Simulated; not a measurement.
# KCeS2: one run, from forces to fields

One self-consistent run on KCeS2 (a structure type of another compound, with these elements put in), nothing relaxed, to see its forces and stress, its levels, and how its atoms share the electrons.

All numbers below are computed with an electronic-structure code (DFT, r2SCAN, no spin polarisation, plane waves, PAW).

**What is known from experiment.**

KCeS₂, rhombohedral phase (R-3m)

KCeS₂ crystallizes in the α-NaFeO₂ (delafossite) structure. Single-crystal X-ray diffraction at 100 K gives a = 4.2225 ± 0.0002 Å and c = 21.806 ± 0.001 Å in the hexagonal setting [1]. Neutron powder diffraction at 72 mK, on a sample with about 16% Ce₂O₂S, gives a = 4.2242 ± 0.0001 Å, c = 21.836 ± 0.001 Å and a cell volume of 337.44 ± 0.02 Å³ [2]. The colder cell is longer by 0.030 Å in c, against the usual sense of thermal expansion, so systematic differences between the measurements probably outweigh the effect of temperature. Inelastic neutron scattering on powder at 5 K shows two intense crystal-field excitations of Ce³⁺, at 46.7 and 61.7 meV [1]. A later point-charge model, tuned to the first line, assigns the one near 62 meV to Ce₂O₂S and a weak peak at 74 meV to KCeS₂ [2]. This makes 61.7 meV doubtful as a level of KCeS₂, while the assignment of the 74 meV peak remains tentative because it rests on the model.

The in-plane susceptibility follows a Curie–Weiss law below 20 K with an effective moment of 1.7 ± 0.1 μB per Ce, which reflects the lowest doublet [1]. Zero-field specific heat places the magnetic transition at 0.38 ± 0.01 K [1]; an empirical fit to the ordered moment of the two-phase powder gives about 0.43 K [2]. Neutron diffraction finds collinear stripe-yz antiferromagnetic order with propagation vector (0 ½ ½), the spins lying nearly in the ab plane, and no sign of an accompanying structural transition [2]. The ordered moment at a nominal 72 mK is about 0.32 ± 0.01 μB per Ce³⁺, possibly an underestimate because the powder may have been poorly thermalized near base temperature [2]. Quantum spin fluctuations on the frustrated triangular lattice reduce this moment, so a static mean-field calculation should give a larger one.

Sources

[1] "Long-range magnetic order in the ${\tilde S}=1/2$ triangular lattice antiferromagnet KCeS$_2$" (2020, arXiv:2005.06300)
[2] "Stripe-yz magnetic order in the triangular-lattice antiferromagnet KCeS2" (2021, arXiv:2107.04402)

The runs below aren't set against these values.

### Step 1. The cell

It takes space group R-3m (No. 166, trigonal). Conventional cell: a = 4.125 Å, b = 4.125 Å, c = 22.184 Å, α = 90.00°, β = 90.00°, γ = 120.00°. Ce (site symmetry -3m) has 6 S at 2.80 Å as nearest neighbours. S (site symmetry 3m) has 3 Ce at 2.80 Å and 3 K at 3.25 Å as nearest neighbours. Around K (site symmetry -3m) lie 6 S at 3.25 Å.

As a file:

```
CELL_PARAMETERS angstrom
2.06253 3.57241 0.00000
-2.06253 3.57241 0.00000
0.00000 -2.38161 7.39483
ATOMIC_POSITIONS crystal
Ce 0.50000 0.50000 0.50000
S 0.23340 0.23340 0.70020
S 0.76660 0.76660 0.29980
K 0.00000 0.00000 0.00000
```

The run starts from a saved solution of this cell (checkpoint.read), perhaps found on another mesh.

### Step 2. Self-consistent run

File input.yaml:

```yaml
crystal:
  lattice:
    - [2.062533, 3.572409, 0.0]
    - [-2.062533, 3.572409, 0.0]
    - [0.0, -2.381606, 7.394828]
  atoms:
    - { symbol: Ce, position: [0.5, 0.5, 0.5] }
    - { symbol: S, position: [0.2334, 0.2334, 0.7002] }
    - { symbol: S, position: [0.7666, 0.7666, 0.2998] }
    - { symbol: K, position: [0.0, 0.0, 0.0] }
kpoints:
  mp_grid: { grid: [6, 6, 6], shift: [0, 0, 0] }
  band_path:
    path:
      - [0.0, 0.0, 0.0]
      - [0.0, 0.0, 0.5]
      - [0.31604581, -0.31604581, 0.5]
      - [0.31604581, -0.36790838, 0.18395419]
      - [0.5, 0.0, 0.0]
      - [0.0, 0.0, 0.0]
      - [0.3419771, -0.3419771, 0.0]
      - [0.31604581, -0.3419771, 0.3419771]
      - [0.0, -0.5, 0.5]
      - [0.0, 0.0, 0.0]
    npoints: 6
magnetization:
  spin_polarized: false
scf:
  occupations: { method: methfessel_paxton, width: 0.0149 }
  lower_state_search: "off"
  max_iter: 200
hamiltonian:
  pseudopotentials: { kind: paw }
  xc: r2scan
basis:
  ecutwfc: 500
  fft_grid_basis: typed
output:
  forces: true
  stress: true
  eigenvalues: true
  bader: true
  populations: true
  elf: true
  write_potential: true
  volumetric_format: npy
  dos:
    e_range: [-12, 8]
    de: 0.05
    projected: { site_lists: { Ce: [Ce], K: [K], S: [S] } }
checkpoint:
  read: saved_state
```

The log of the run:

```text
Warning: crystal.lattice misses the space group found at crystal.symmetry.tolerance 1.0e-5 in a digit that the deck types, which is why this is a warning: making the lattice exact moves one of its numbers by a whole unit of that number's last typed decimal, or more. The operation that it misses by the most changes a squared length by the fraction 1.43e-6. The run uses the lattice that is a stretch of the typed one, with no rotation, onto the one that keeps every operation to a double's rounding (on a very oblique basis the stretch itself rounds by more); the deck's lattice vector that moved farthest moved by 1.70e-6 Å. To run the lattice as typed, set crystal.symmetry.tolerance under 1.42e-6, the least fraction by which an operation that the lattice misses changes a squared length (the same key also sets how far an atom may lie from its image, so lowering it can lose operations that the atoms keep only within it), or set crystal.symmetry.detect: false (a key that needs symmetry detection or time reversal refuses this as the deck is read). crystal.lattice made exact, in Å and degrees: [[2.0625321489028967, 3.572410474144034, 0.0], [-2.0625321489028967, 3.572410474144034, 0.0], [0.0, -2.381606982762689, 7.394828]]. Pasted over the deck's crystal.lattice, beside positions in fractional coordinates, it runs the same cell (given as lengths and angles, that cell in the form's own orientation, a rigid turn of the misfit's size from the one run here, for which a checkpoint.post_process_only pass over this run's state can be refused: where this run relaxes nothing, give such a pass this deck's own crystal.lattice, as typed; behind a relaxation, as crystal.lattice, the state's own cell, identity.cell in its checkpoint.json), and a matrix so pasted ends this notice, except on a very skew basis of the lattice, where the rounding of the pasted numbers themselves can read as a misfit: the cell is then moved again, and that move is told again. The lattice as run is in this notice's lattice.as_run_ang field (Run.prep()["deck_notices"] in Python, the deck_notice line of an events file, deck_notices of dft run --dry-run=json, or deck_notices in record.json in the deck's checkpoint.write directory).
Warning: RAYON_NUM_THREADS=1 ignored (pool sized by the plan → 1); use --threads N
Ce: projections on atomic orbitals take those of the free atom [Kr 4d10] 4f1 5s2 5p6 5d1 6s2, of charge +0.00 (hamiltonian.pseudopotentials.projection_atoms); the dataset's partial waves leave at most 1.4e-5 of an orbital's norm unspanned inside its sphere
band count auto-derived: 27, from the close of a first SCF at 21 (N_el = 33.0; filled up to band 17; 21 by the electrons, moments and atoms)
Engine: dft, aarch64-unknown-linux-gnu
Pseudopotentials: kind: paw
Pseudopotential: Ce, paw, valence charge 12, recommended cutoff 500 eV (meta_gga), Ce.paw
Pseudopotential: S, paw, valence charge 6, recommended cutoff 500 eV (meta_gga), S.paw
Pseudopotential: K, paw, valence charge 9, recommended cutoff 500 eV (meta_gga), K.paw
Functional definition: r2SCAN
  parameter k0 = 0.174
  parameter k1 = 0.065
  parameter a1 = 4.9479
  exchange = r2scan_x(k0 = k0, k1 = k1, a1 = a1)
  correlation = r2scan_c
Crystal: 4 atoms, lattice volume = 108.973 Å³
Basis set: ecut = 500 eV, 2745 PW (Γ), exchange–correlation on 128×128×240 points (64 copies of the dense FFT grid, shifted against one another)
Bands: 21, of which v1, the nominal top of the filled ones, is band 17 counted from 1 (16 counted from 0)
Symmetry: 12 space group operations
Space group: R-3m (ITA 166), of the structure as read, at distance tolerance 4.8e-5 Å
k-points: 32 of 216
Non-local potential: Ce, projectors of the file, l = 0: 3, l = 1: 2, l = 2: 2, l = 3: 3
Non-local potential: S, projectors of the file, l = 0: 2, l = 1: 2, l = 2: 2
Non-local potential: K, projectors of the file, l = 0: 3, l = 1: 2, l = 2: 2
PAW form: soft (Blöchl's): semilocal exchange-correlation on the pseudo side does not see the compensation charge
PAW frozen core: Ce, regenerated for the run's functional (the file was generated under x = pbe(κ = 0.804, μ = 0.2195149727645171), c = pbe(β = 0.06672455060314922))
PAW frozen core: S, regenerated for the run's functional (the file was generated under x = pbe(κ = 0.804, μ = 0.2195149727645171), c = pbe(β = 0.06672455060314922))
PAW frozen core: K, regenerated for the run's functional (the file was generated under x = pbe(κ = 0.804, μ = 0.2195149727645171), c = pbe(β = 0.06672455060314922))
PAW one-centre angular grid: Ce, 2702 points (default); XC on 160 Gauss nodes
PAW one-centre angular grid: S, 302 points (default); XC on 160 Gauss nodes
PAW one-centre angular grid: K, 302 points (default); XC on 160 Gauss nodes
Initial density: read from a saved state, or passed on in memory by an earlier SCF of this step, an earlier step, the calling program or the single point that the run made first
Initial wavefunctions: pseudopotential atomic-orbital guess
Functional: x = r2scan, c = r2scan; τ floored in thin density (d = 2e-4 eV/Å³)
iter 1 solved again at ethr=1.25e-4 eV; its pass at ethr=3.10e-3 eV (dr2=4.13e-2 eV) is discarded
SCF iter   1: F=—  HF=-9951.248663 eV  |F-HF|=—  |Δ(HF+E_count)|=         —  Δρ=2.59e-2  dr2=4.07e-2  dr2_τ=2.97e-2  ethr=1.25e-4  ⟨swp⟩=2.0  Hψ=3842  notcnv=0
preconditioner: auto → LDOS  [metal: Δε(μ)=0.003 eV  Ē_g=11.000 eV  σ=0.015 eV  W_gap=0.18  n_scr=22 (ndim 8)  ℏωp=19.2 eV  f_vac=0.045  D(μ)=6.49/eV (n_scr^D=60)  β→1.0]
SCF iter   2: F=—  HF=-9951.784896 eV  |F-HF|=—  |Δ(HF+E_count)|=   5.36e-1  S|Δr|=    0.00e0  Δρ=1.33e-3  dr2=2.72e-3  dr2_τ=3.18e-4  ethr=1.23e-4  ⟨swp⟩=2.1  Hψ=1347  notcnv=0
[... 5 lines left out ...]
SCF 1, on 21 bands, converged in 7 iterations: F = -9951.785305 eV; the run's SCF on all bands comes behind
The result of the SCF on 21 bands, without a stress, told ahead of the SCF on all bands, whose result is the run's:
SCF converged after 7 iterations
Stability not checked: this state was not tested for a lower state beside it, because cold or Methfessel-Paxton smearing, or corrected tetrahedra, fill the levels in a way that the test cannot read (fill_not_monotonic; see scf.lower_state_search)
Free energy (F): -9951.785305 eV
Harris-Foulkes:  -9951.785305 eV  (|F-HF|=5.62e-8)
Internal energy: -9951.785420 eV  (E = F + TS)
E sigma→0 (E₀):  -9951.785333 eV
Entropy (-TS):   0.000115 eV (0.029 meV/atom)
Fermi energy:    8.514430 eV
Step filling:    the computed levels leave a gap of 0.0034 eV = 0.2 smearing widths at the electron count; against every level under it full and every level over it empty, smearing changes F+E_penalty+E_count by -0.044 meV and its σ→0 estimate by -0.073 meV
--- Per-component energies (eV) ---
  E_band       = -168.191879
  E_kinetic    = 841.875029
  E_local      = -1362.585134  (includes V_loc(G=0)·N_el)
  E_nonlocal   = 25.888574
  E_hartree    = 468.482912
  E_xc         = -539.363856
  E_vxc        = -656.227182  (∫ρ·V_xc dr)
  E_paw        = -7503.273023  (= ΣΔE_a)
  E_vpaw       = 11.137350  (= ΣTr[D̂ρ^β])
  E_aug_tail   = -0.000000  (compensation charges beyond the density's cutoff)
  E_vtau       = 34.750229  (kinetic-family band-sum trace: ∫τ·v_τ [+ j·A + Jᵃ·Aᵃ] dr)
  E_ewald      = -1882.476580
  E_core_change = -0.333342  (= ΣΔE_core)
  E_smearing   = 0.000115  (= −TS)
  E_closure    = 0.000000  (closes the sum)
  Σ components = -9951.785305   (vs F -9951.785305, Δ=0.00e0)
--- Forces (eV/Å), atoms counted from 1 ---
  atom   1  Ce    -0.00000000     0.00000000     0.00000000
  atom   2  S     -0.00000000     0.00000000     0.51993895
  atom   3  S      0.00000000    -0.00000000    -0.51993895
  atom   4  K      0.00000000     0.00000000     0.00000000
  max |Σ_I F_I| component: 1.11e-16 eV/Å
--- Band table (eV; the first three rows and the last of 32) ---
  k-point 0: bands = ["-27.9134", "-24.3021", "-10.7627", "-10.1890", "-10.1890", "-7.0959", "-6.9890", "-6.9890", "-5.7208", "-4.5214", "3.1296", "3.9818", "3.9818", "5.1567", "5.5013", "5.5013", "8.4998", "9.0424", "9.0424", "9.2608", "9.2730"]
  k-point 1: bands = ["-27.9134", "-24.3021", "-10.7611", "-10.1890", "-10.1890", "-7.1214", "-6.9890", "-6.9890", "-5.6612", "-4.5613", "3.2118", "3.9916", "3.9916", "5.0163", "5.4818", "5.4818", "8.4893", "9.0410", "9.0410", "9.2354", "9.2608"]
  k-point 2: bands = ["-27.9133", "-24.3021", "-10.7578", "-10.1890", "-10.1890", "-7.1688", "-6.9890", "-6.9890", "-5.5330", "-4.6536", "3.4188", "4.0118", "4.0118", "4.7008", "5.4422", "5.4422", "8.4706", "9.0384", "9.0384", "9.1536", "9.2425"]
  k-point 31: bands = ["-27.8635", "-24.2845", "-10.7252", "-10.7248", "-10.4215", "-7.1615", "-7.1601", "-6.9771", "-4.9239", "-4.9236", "3.9391", "3.9762", "4.1226", "4.6154", "4.6162", "5.1547", "8.6022", "8.6073", "8.6716", "8.8144", "8.8412"]
Bands: 27, of which v1, the nominal top of the filled ones, is band 17 counted from 1 (16 counted from 0)
Initial density: handed on by an earlier stage of this run
[... 3 lines left out ...]
preconditioner: auto → LDOS  [metal: Δε(μ)=0.003 eV  Ē_g=11.865 eV  σ=0.015 eV  W_gap=0.19  n_scr=22 (ndim 8)  ℏωp=19.1 eV  f_vac=0.035  D(μ)=6.54/eV (n_scr^D=60)  β→1.0]
SCF iter   2: F=—  HF=-9951.785305 eV  |F-HF|=—  |Δ(HF+E_count)|=   3.01e-6  S|Δr|=    0.00e0  Δρ=5.82e-6  dr2=3.74e-8  dr2_τ=3.66e-9  ethr=3.03e-10  ⟨swp⟩=8.3  Hψ=6016  notcnv=0
SCF iter   3: F=-9951.785305 eV  HF=-9951.785305 eV  |F-HF|=7.73e-9  |Δ(HF+E_count)|=   8.93e-9  S|Δr|=    0.00e0  Δρ=2.99e-6  dr2=1.04e-8  dr2_τ=5.29e-10  ethr=1.13e-10  ⟨swp⟩=6.8  Hψ=4802  notcnv=0
SCF 2 converged in 3 iterations: F = -9951.785305 eV  dr2 = 1.04e-8
NSCF: frozen V_eff on 55 k-points
SCF converged after 10 iterations (7 of them on 21 bands)
Stability not checked: this state was not tested for a lower state beside it, because cold or Methfessel-Paxton smearing, or corrected tetrahedra, fill the levels in a way that the test cannot read (fill_not_monotonic; see scf.lower_state_search)
Free energy (F): -9951.785305 eV
Harris-Foulkes:  -9951.785305 eV  (|F-HF|=7.73e-9)
Internal energy: -9951.785420 eV  (E = F + TS)
E sigma→0 (E₀):  -9951.785334 eV
Entropy (-TS):   0.000115 eV (0.029 meV/atom)
Fermi energy:    8.514359 eV
Step filling:    the computed levels leave a gap of 0.0034 eV = 0.2 smearing widths at the electron count; against every level under it full and every level over it empty, smearing changes F+E_penalty+E_count by -0.044 meV and its σ→0 estimate by -0.073 meV
--- Per-component energies (eV) ---
  E_band       = -168.191794
  E_kinetic    = 841.874457
  E_local      = -1362.587985  (includes V_loc(G=0)·N_el)
  E_nonlocal   = 25.891083
  E_hartree    = 468.484280
  E_xc         = -539.363383
  E_vxc        = -656.226527  (∫ρ·V_xc dr)
  E_paw        = -7503.273950  (= ΣΔE_a)
  E_vpaw       = 11.136383  (= ΣTr[D̂ρ^β])
  E_aug_tail   = -0.000000  (compensation charges beyond the density's cutoff)
  E_vtau       = 34.750197  (kinetic-family band-sum trace: ∫τ·v_τ [+ j·A + Jᵃ·Aᵃ] dr)
  E_ewald      = -1882.476580
  E_core_change = -0.333342  (= ΣΔE_core)
  E_smearing   = 0.000115  (= −TS)
  E_closure    = 0.000000  (closes the sum)
  Σ components = -9951.785305   (vs F -9951.785305, Δ=0.00e0)
--- Forces (eV/Å), atoms counted from 1 ---
  atom   1  Ce    -0.00000000     0.00000000     0.00000000
  atom   2  S     -0.00000000     0.00000000     0.51989831
  atom   3  S      0.00000000    -0.00000000    -0.51989831
  atom   4  K      0.00000000     0.00000000     0.00000000
  max |Σ_I F_I| component: 1.11e-16 eV/Å
--- Stress (GPa, compression-positive) ---
        2.438332      -0.000000       0.000000
       -0.000000       2.438332       0.000000
        0.000000      -0.000000       1.250848
  P = ⅓ Tr σ = 2.0425 GPa (20.425 kbar)
--- Band table (eV; the first three rows and the last of 32) ---
[... 4 lines left out ...]
--- Löwdin populations: 4 sites ---
  site symbol       q [e]
     0     Ce     11.5223
     1      S      6.5492
     2      S      6.5492
     3      K      8.2676
  spilling = 0.003386 (of n_electrons = 33.000000)
--- Bader charges: 4 sites ---
  site symbol  charge [e]  shift [e]
     0     Ce      1.8635     0.0000
     1      S     -1.3361     0.0000
     2      S     -1.3361     0.0000
     3      K      0.8088     0.0000
  estimated error of the sums over rays = 4.7e-4 e
```

Wall time 67 s (1 thread of an Arm CPU, shared host); peak memory 0.67 GiB.

### Step 3. Forces on the atoms, stress on the cell

The largest forces, with each atom's nearest neighbour:

| atom | force (eV/Å) | nearest | distance (Å) | direction |
| --- | --- | --- | --- | --- |
| S3 | 0.520 | Ce1 | 2.80 | (others are as near) |
| S2 | 0.520 | Ce1 | 2.80 | (others are as near) |

Diagonalising the stress gives 1.25, 2.44, 2.44 GPa, so P = 2.04 GPa (positive in compression).

### Step 4. Band structure

Levels near the Fermi level at the path's corners (eV):

| point | band 15 | band 16 | band 17 | band 18 | band 19 | band 20 |
| --- | --- | --- | --- | --- | --- | --- |
| Γ | -3.01 | -3.01 | -0.01 | 0.53 | 0.53 | 0.75 |
| T | -3.09 | -3.09 | -0.05 | 0.52 | 0.52 | 0.61 |
| H2 | -3.86 | -3.36 | 0.08 | 0.09 | 0.16 | 0.30 |
| H0 | -3.86 | -3.36 | 0.08 | 0.09 | 0.16 | 0.30 |
| L | -3.59 | -3.27 | 0.08 | 0.18 | 0.27 | 0.29 |
| Γ | -3.01 | -3.01 | -0.01 | 0.53 | 0.53 | 0.75 |
| S0 | -3.88 | -3.36 | 0.08 | 0.09 | 0.16 | 0.30 |
| S2 | -3.88 | -3.36 | 0.08 | 0.09 | 0.16 | 0.30 |
| F | -3.37 | -3.21 | 0.07 | 0.07 | 0.20 | 0.28 |
| Γ | -3.01 | -3.01 | -0.01 | 0.53 | 0.53 | 0.75 |

The same bands between the corners:

```
distance (1/Å)  band 17  band 18
          0.00    -0.01     0.53
          0.14    -0.03     0.53
          0.28    -0.04     0.52
          0.42    -0.05     0.52
          0.75    -0.08     0.38
          1.07    -0.03     0.18
          1.39     0.08     0.09
          1.49     0.08     0.09
          1.59     0.08     0.09
          1.69     0.08     0.09
          1.87     0.09     0.10
          2.06     0.08     0.17
          2.25     0.08     0.18
          2.54     0.00     0.22
          2.84    -0.03     0.39
          3.14    -0.01     0.53
          3.48    -0.03     0.36
          3.83     0.03     0.18
          4.18     0.08     0.09
          4.27     0.09     0.09
          4.37     0.09     0.09
          4.46     0.08     0.09
          4.63     0.07     0.08
          4.79     0.07     0.07
          4.95     0.07     0.07
          5.25    -0.02     0.23
          5.56    -0.04     0.39
          5.87    -0.01     0.53
```

### Step 5. Density of states

States per cell by energy window, from dos.tsv and pdos.tsv (tetrahedra; eV from the Fermi level):

| from | to | total | Ce d | Ce f | S p |
| --- | --- | --- | --- | --- | --- |
| -4.5 | -4.0 | 2.86 | 0.58 | 0.02 | 2.15 |
| -4.0 | -3.5 | 2.84 | 0.25 | 0.08 | 2.35 |
| -3.5 | -3.0 | 3.09 | 0.08 | 0.19 | 2.71 |
| -3.0 | -2.5 | 0.00 | 0.00 | 0.00 | 0.00 |
| -2.5 | -2.0 | 0.00 | 0.00 | 0.00 | 0.00 |
| -2.0 | -1.5 | 0.00 | 0.00 | 0.00 | 0.00 |
| -1.5 | -1.0 | 0.00 | 0.00 | 0.00 | 0.00 |
| -1.0 | -0.5 | 0.00 | 0.00 | 0.00 | 0.00 |
| -0.5 | 0.0 | 0.69 | 0.07 | 0.60 | 0.01 |
| 0.0 | 0.5 | 8.32 | 0.56 | 7.45 | 0.11 |
| 0.5 | 1.0 | 5.23 | 0.20 | 4.79 | 0.16 |
| 1.0 | 1.5 | 1.39 | 0.69 | 0.43 | 0.12 |

The bands computed are complete only to about 2.1 eV above the Fermi level.

### Step 6. Atomic charges

By element, from the tables in the log (a charge is positive for electrons lost):

| element | atoms | Bader charge (e) | Bader volume (Å³) | Löwdin charge (e) |
| --- | --- | --- | --- | --- |
| Ce | 1 | +1.86 | 19.7 | +0.48 |
| S | 2 | -1.34 | 33.7 | -0.55 |
| K | 1 | +0.81 | 21.9 | +0.73 |

Löwdin charges rest on a small set of atomic orbitals that misses 0.3 % of the electrons, so they need not add up to the cell's charge and can differ from Bader's even in sign.

### Step 7. Maps of the fields

Maps in the plane spanned by a and b at height 0.700 along c (axes of the input's cell), one cell: a runs left to right (13 points from zero), b bottom to top (13 points), 60° apart. Near the nuclei they are pseudo-fields.

Valence density. Ten steps from '0' (0.00 e/Å³) to '9' (1.16 e/Å³), finer at the low end (step k begins (100^(k/10) - 1)/99 of the way up):
```
3456777654322
2334566544322
3333445443333
4443344443344
5555444444445
7776554444456
8998765444567
9999976544467
9988997543457
8990898653346
7999899754335
5799999754334
4578998754323
```

ELF. Ten even steps from '0' (0.00) to '9' (0.87):
```
0368999863100
0013555531000
1000011100001
4310000000013
7774100000036
9998510000158
9999961000159
9979996100159
9821899510059
9920199840038
9982279971016
7999899973003
4799999974100
```

Atoms within 0.2 Å of the plane, in fractions of a and b: S at (0.23, 0.23).

Scans along the contacts give these minima of the density:

| contact | length (Å) | minimum at (fraction) | density (e/Å³) | ELF |
| --- | --- | --- | --- | --- |
| Ce1–S2 | 2.804 | 0.50 | 0.321 | 0.25 |
| S2–K4 | 3.254 | 0.55 | 0.076 | 0.03 |

```
fraction  Ce1–S2   S2–K4
     0.2    2.42    1.08
     0.3    1.51   0.548
     0.4   0.547   0.203
     0.5   0.321  0.0863
     0.6   0.459   0.106
     0.7   0.869    0.49
     0.8    1.17     2.1
```

(Smooth valence density in e/Å³ at fractions of each contact.)

### Step 8. Outcome

| quantity | value |
| --- | --- |
| largest force | 0.520 eV/Å on S |
| pressure | 2.0 GPa |
| character | metal |
| density of states, mean within 0.25 eV of the Fermi level | 7.7 per eV per cell |
| Bader charges | Ce +1.86, S -1.34, K +0.81 e |

**Reading.** It is a metal; within 0.25 eV of the Fermi level the density of states averages 7.7 per eV per cell, mostly Ce f (89 %). Open 4f shells without U or exact exchange sit at the Fermi level and can make a metal of an insulator. At 2.0 GPa the cell is compressed and would expand, and unequal principal stresses would change its shape. By Bader's partition Ce gives up most (+1.86 e) and S takes most (-1.34 e). With forces up to 0.52 eV/Å (on S), a relaxation would move the atoms.

Limits of this run: an odd count of electrons without spin polarisation forces a partly filled band; no spin polarisation, so a magnetic state may lie lower.
